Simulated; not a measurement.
# HBr2 (doublet): one geometry, many settings at distance Br1–H2 along a hydrogen transfer = 2.123 Å

What do other methods and options give for HBr2 (doublet) at this geometry, and how long do they take?

Computed with an electronic-structure code, Gaussian basis. Level: the settings change from run to run.

17 further runs of the same task are left out: 1 for a mislabelled method, 15 that didn't finish, 1 set aside as unsound or not needed.

## 1. The geometry

The geometry derives from fragments relaxed apart (PBE0/def2-TZVP) and kept rigid, so it is no stationary point. A hydrogen atom is moved between rigid fragments. No spin-orbit coupling is included. The filled d shell of Br may be among the frozen orbitals whatever the setting's name suggests; the logs give the count.

3 atoms, charge 0, spin multiplicity 2.

Atoms are counted from 1 here; the program's logs count them from 0.

Bond lengths: H2–Br3 1.647 Å.

## 2. MP2 on UHF/cc-pVDZ

in.yaml reads:

```yaml
crystal:
  periodic: [false, false, false]
  atoms:
    - {symbol: Br, position_ang: [0.000000, 0.000000, -1.964333]}
    - {symbol: H, position_ang: [0.000000, 0.000000, 0.158667]}
    - {symbol: Br, position_ang: [0.000000, 0.000000, 1.805667]}
basis:
  gaussian: {orbitals: cc-pVDZ}
magnetization: {spin_polarized: true, initial_magnetization: 1}
hamiltonian: {pseudopotentials: {relativity: scalar}}
correlation: {method: mp2, electrons: outside_noble_gas}
accuracy: high
```

The run is started by

```
$ dft run in.yaml --threads 1 --pin off --events-out ev --progress --plain --max-ram 2393MiB
```

Standard output:

```text
Functional definition: HF
  name "HF"
  cite "Fock, Z. Phys. 61, 126 (1930) doi:10.1007/BF01340294"
  parent pbe
  exchange = exact_x
  correlation = 0
1056 factors; integrals over basis functions are off by at most 4.8e-9 eV
mean field evaluation 1: about -141351.8422 eV, gradient 8.3e0 eV
mean field evaluation 2: about -141351.8514 eV, gradient 8.3e0 eV
mean field evaluation 4: about -141352.7939 eV, gradient 1.5e0 eV
mean field evaluation 8: about -141352.8462 eV, gradient 1.6e-1 eV
mean field evaluation 16: about -141352.8470 eV, gradient 5.7e-1 eV
mean field evaluation 32: about -141352.9581 eV, gradient 2.7e-8 eV
mean field evaluation 64: about -141352.7487 eV, gradient 4.5e0 eV
mean field evaluation 96: about -141351.0894 eV, gradient 6.3e-8 eV
mean field evaluation 128: about -141352.9580 eV, gradient 1.1e-1 eV
mean field evaluation 160: about -141351.3072 eV, gradient 3.7e0 eV
mean field -141352.95814089 eV, -5194.6253992016 hartree, gradient 2.2e-8 eV, S^2 0.756163; 13 other end points of the search recorded, 0 dependent functions left out
28 core orbitals not correlated: weight in the atoms' cores, before any rotation towards them, 1.000 or more for the frozen orbitals, at most 0.000 for the correlated occupied ones
reference -141352.95814089 eV, -5194.6253992016 hartree; 8, 7 occupied and 23, 24 virtual orbitals, 1056 factors
second order -6.10891282 eV of doubles, -0.00000000 eV of singles
Total energy: -141359.06705371 eV, -5194.8498976068 hartree
Relativity: scalar
```

Run time: 15 s. Hardware: 1 thread of Arm Neoverse V1, shared host.

From the report: ⟨S²⟩ of the determinant 0.756 (pure doublet: 0.75).

## 3. BCCD on UHF/cc-pVDZ

in.yaml, as its differences from that of step 2:

```diff
@@ -9,4 +9,3 @@
 magnetization: {spin_polarized: true, initial_magnetization: 1}
-hamiltonian: {pseudopotentials: {relativity: scalar}}
-correlation: {method: mp2, electrons: outside_noble_gas}
-accuracy: high
+correlation: {method: bccd, electrons: outside_noble_gas}
+scf: {omitted_lower_state_checks: [cluster_reference]}
```

The command is unchanged.

Standard output, cut to the lines that bear on the results:

```text
Functional definition: HF
  name "HF"
  cite "Fock, Z. Phys. 61, 126 (1930) doi:10.1007/BF01340294"
  parent pbe
[...]
674 factors; integrals over basis functions are off by at most 1.8e-3 eV
[...]
mean field -140011.07166845 eV, -5145.3119809025 hartree, gradient 4.5e-6 eV, S^2 0.756324; 12 other end points of the search recorded, 0 dependent functions left out
28 core orbitals not correlated: weight in the atoms' cores, before any rotation towards them, 1.000 or more for the frozen orbitals, at most 0.000 for the correlated occupied ones
reference -140011.07166845 eV, -5145.3119809025 hartree; 8, 7 occupied and 23, 24 virtual orbitals, 674 factors
second order -6.12840424 eV of doubles, -0.00000000 eV of singles
cycle   1  -6.73560591 eV  change   -6.1e-1 eV  update   5.0e-2
[...]
cycle  11  -6.90581869 eV  change    8.5e-7 eV  update   1.3e-5
Total energy: -140017.97748714 eV, -5145.5657650584 hartree
Checks for a lower state left out: cluster_reference
```

Run time: 12 s. Hardware: 1 thread of Arm Neoverse V1, shared host.

From the report: ⟨S²⟩ of the determinant 0.756 (pure doublet: 0.75); correlation -6.9058 eV; largest double amplitude 0.07.

## 4. BCCD/cc-pVDZ

in.yaml, as its differences from that of step 3:

```diff
@@ -8,4 +8,5 @@
   gaussian: {orbitals: cc-pVDZ}
-magnetization: {spin_polarized: true, initial_magnetization: 1}
+magnetization: {spin_polarized: false, initial_magnetization: 1}
+hamiltonian: {xc: {name: PBE0}}
 correlation: {method: bccd, electrons: outside_noble_gas}
-scf: {omitted_lower_state_checks: [cluster_reference]}
+output: {forces: true}
```

The command is unchanged.

Standard output, cut to the lines that bear on the results:

```text
Functional definition: PBE0
  name "PBE0"
  cite "Adamo & Barone, J. Chem. Phys. 110, 6158 (1999) doi:10.1063/1.478522"
  cite "Perdew, Burke & Ernzerhof, Phys. Rev. Lett. 77, 3865 (1996) doi:10.1103/PhysRevLett.77.3865"
  parent pbe
[...]
674 factors; integrals over basis functions are off by at most 1.8e-3 eV
[...]
mean field -140089.69181001 eV, -5148.2012178142 hartree, gradient 3.2e-7 eV, S^2 0.750000; 10 other end points of the search recorded, 0 dependent functions left out
[...]
28 core orbitals not correlated: weight in the atoms' cores, before any rotation towards them, 1.000 or more for the frozen orbitals, at most 0.000 for the correlated occupied ones
reference -140010.27924745 eV, -5145.2828599681 hartree; 8, 7 occupied and 23, 24 virtual orbitals, 674 factors
second order -6.51764186 eV of doubles, -0.37137758 eV of singles
cycle   1  -7.26966839 eV  change   -3.8e-1 eV  update   8.1e-2
[...]
cycle  19  -7.52634393 eV  change   -9.2e-9 eV  update   1.7e-8
[...]
Total energy: -140017.80559138 eV, -5145.5594480059 hartree
Atom 0 at     0.000000     0.000000    -1.964333 Å, force     0.000000    -0.000000    -0.575185 eV/Å
Atom 1 at     0.000000     0.000000     0.158667 Å, force    -0.000000    -0.000000     3.463185 eV/Å
Atom 2 at     0.000000     0.000000     1.805667 Å, force     0.000000     0.000000    -2.888000 eV/Å
Dipole moment:     0.000000    -0.000000    -0.568039 e Å
```

Wall time 33 s (1 thread of Arm Neoverse V1, shared host).

From the report: correlation -7.5263 eV; largest double amplitude 0.07.

## 5. CCSD on UHF/6-31G*

in.yaml reads:

```yaml
crystal:
  periodic: [false, false, false]
  atoms:
    - {symbol: Br, position_ang: [0.000000, 0.000000, -1.964333]}
    - {symbol: H, position_ang: [0.000000, 0.000000, 0.158667]}
    - {symbol: Br, position_ang: [0.000000, 0.000000, 1.805667]}
basis:
  gaussian: {orbitals: "6-31G*"}
magnetization: {spin_polarized: true, initial_magnetization: 1}
correlation: {method: ccsd, electrons: outside_noble_gas, diis_vectors: 2}
accuracy: high
output: {forces: true}
```

Same command.

Standard output, cut to the lines that bear on the results:

```text
Functional definition: HF
  name "HF"
  cite "Fock, Z. Phys. 61, 126 (1930) doi:10.1007/BF01340294"
  parent pbe
[...]
1079 factors; integrals over basis functions are off by at most 6.5e-9 eV
[...]
mean field -139995.64660308 eV, -5144.7451202056 hartree, gradient 3.3e-8 eV, S^2 0.756421; 10 other end points of the search recorded, 0 dependent functions left out
determinant -139995.64660308 eV, -5144.7451202056 hartree, with singles and doubles -140002.40229114 eV, -5144.9933871627 hartree
determinant -139995.56539398 eV, -5144.7421358265 hartree, with singles and doubles -140002.36712685 eV, -5144.9920948989 hartree
determinant -139993.82353033 eV, -5144.6781235178 hartree, with singles and doubles -140000.66126008 eV, -5144.9294054514 hartree
determinant -139993.44364110 eV, -5144.6641628462 hartree, with singles and doubles -140000.90460424 eV, -5144.9383481843 hartree
[...]
determinant -139995.56539398 eV, -5144.7421358265 hartree, with singles and doubles -140002.37071544 eV, -5144.9922267772 hartree
28 core orbitals not correlated: weight in the atoms' cores, before any rotation towards them, 1.000 or more for the frozen orbitals, at most 0.000 for the correlated occupied ones
reference -139995.64660308 eV, -5144.7451202056 hartree; 8, 7 occupied and 36, 37 virtual orbitals, 1079 factors
second order -5.96972057 eV of doubles, -0.00000000 eV of singles
cycle   1  -6.75881630 eV  change    3.6e-7 eV  update   1.9e-6
[...]
cycle  15  -6.75881603 eV  change   6.4e-10 eV  update   1.4e-9
[...]
Total energy: -140002.40541910 eV, -5144.9935021133 hartree
Atom 0 at     0.000000     0.000000    -1.964333 Å, force     0.000000    -0.000000    -0.711102 eV/Å
Atom 1 at     0.000000     0.000000     0.158667 Å, force    -0.000000     0.000000     3.321737 eV/Å
Atom 2 at     0.000000     0.000000     1.805667 Å, force     0.000000    -0.000000    -2.610635 eV/Å
Dipole moment:    -0.000000    -0.000000    -0.556207 e Å
```

Run time: 47 s. Hardware: 1 thread of Arm Neoverse V1, shared host; peak memory 0.33 GiB.

From the report: ⟨S²⟩ of the determinant 0.756 (pure doublet: 0.75); correlation -6.7588 eV; T1 0.007; largest double amplitude 0.08.

## 6. All runs side by side

Where basis and cores are those of an earlier UCCSDT(Q)/cc-pVDZ run (-140018.1090 eV), and the state is the same kind, the miss against it is given.

| level | correlated | functions | energy (eV) | from UCCSDT(Q) (meV) | time |
| --- | --- | --- | --- | --- | --- |
| MP2 on UHF/cc-pVDZ (relativity set) | outside noble gas | 59 | -141359.0671 |  | 15 s |
| BCCD on UHF/cc-pVDZ | outside noble gas | 59 | -140017.9775 | 131.5 | 12 s |
| BCCD/cc-pVDZ (on PBE0 orbitals) | outside noble gas | 59 | -140017.8056 | 303.4 | 33 s |
| CCSD on UHF/6-31G* | outside noble gas | 72 | -140002.4054 |  | 47 s |

## 7. Summary of results

| quantity | value |
| --- | --- |
| runs | 4 |
| quickest | BCCD on UHF/cc-pVDZ, 12 s |
| slowest | CCSD on UHF/6-31G*, 47 s |

What this shows: Total energies in different bases, with other cores or another treatment of relativity can't be set against each other. CCSD on UHF/6-31G* took 4 times as long as BCCD on UHF/cc-pVDZ; the jobs differ in more than the method. Among the correlated runs with a miss given, it spans +131 to +303 meV. Cores frozen from Kohn-Sham orbitals shift the total energy.
